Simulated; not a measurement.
**Mn2Ge: the effect of functional**

The system is Mn2Ge.

```
CELL_PARAMETERS angstrom
0.00000 2.76690 2.76690
2.76690 0.00000 2.76690
2.76690 2.76690 0.00000
ATOMIC_POSITIONS crystal
Ge 0.75000 0.75000 0.75000
Mn 0.25000 0.25000 0.25000
Mn 0.00000 0.00000 0.00000
```

The cell comes from a database or a generator and needn't be the stable form of this composition.

The cell isn't the ideal one: volume scaled by 1.04.

Alike in all runs:

* Program: an electronic-structure code
* Task: single point
* Potentials or basis: built-in PAW
* k mesh: 8 × 8 × 8
* Occupations: fermi-dirac, width 0.05 eV
* Spin: collinear spin, ferromagnetic start
* Starting moments: [0.0, 4.0, 4.0] μB

```tsv
functional	cutoff	pressure (GPa)
r2SCAN	500 eV (not typed: the program's choice for these potentials)	?
LDA	420 eV (not typed: the program's choice for these potentials)	-12.0
PBE	420 eV (not typed: the program's choice for these potentials)	3.5
PBEsol	420 eV (not typed: the program's choice for these potentials)	-3.9
```

**Question.** What does the run with functional r2SCAN give?

**Answer.** Pressure 14.3 GPa.

Caveats: the starting moments weren't kept; the PAW data sets come from PBE, with cores solved anew for the run's functional, which leaves a small shift of forces and pressure (some runs); the magnetic or orbital state may not be the lowest (some runs).

Wall-clock times with 3 atoms in the input: LDA single point, 12 s; PBEsol single point, 13 s; PBE single point, 14 s; r2SCAN single point, 46 s. They ran on one thread of Intel Xeon at 2.3 GHz. This isn't a like-for-like benchmark. The hosts were shared, so the times are rough. The program was a development build.
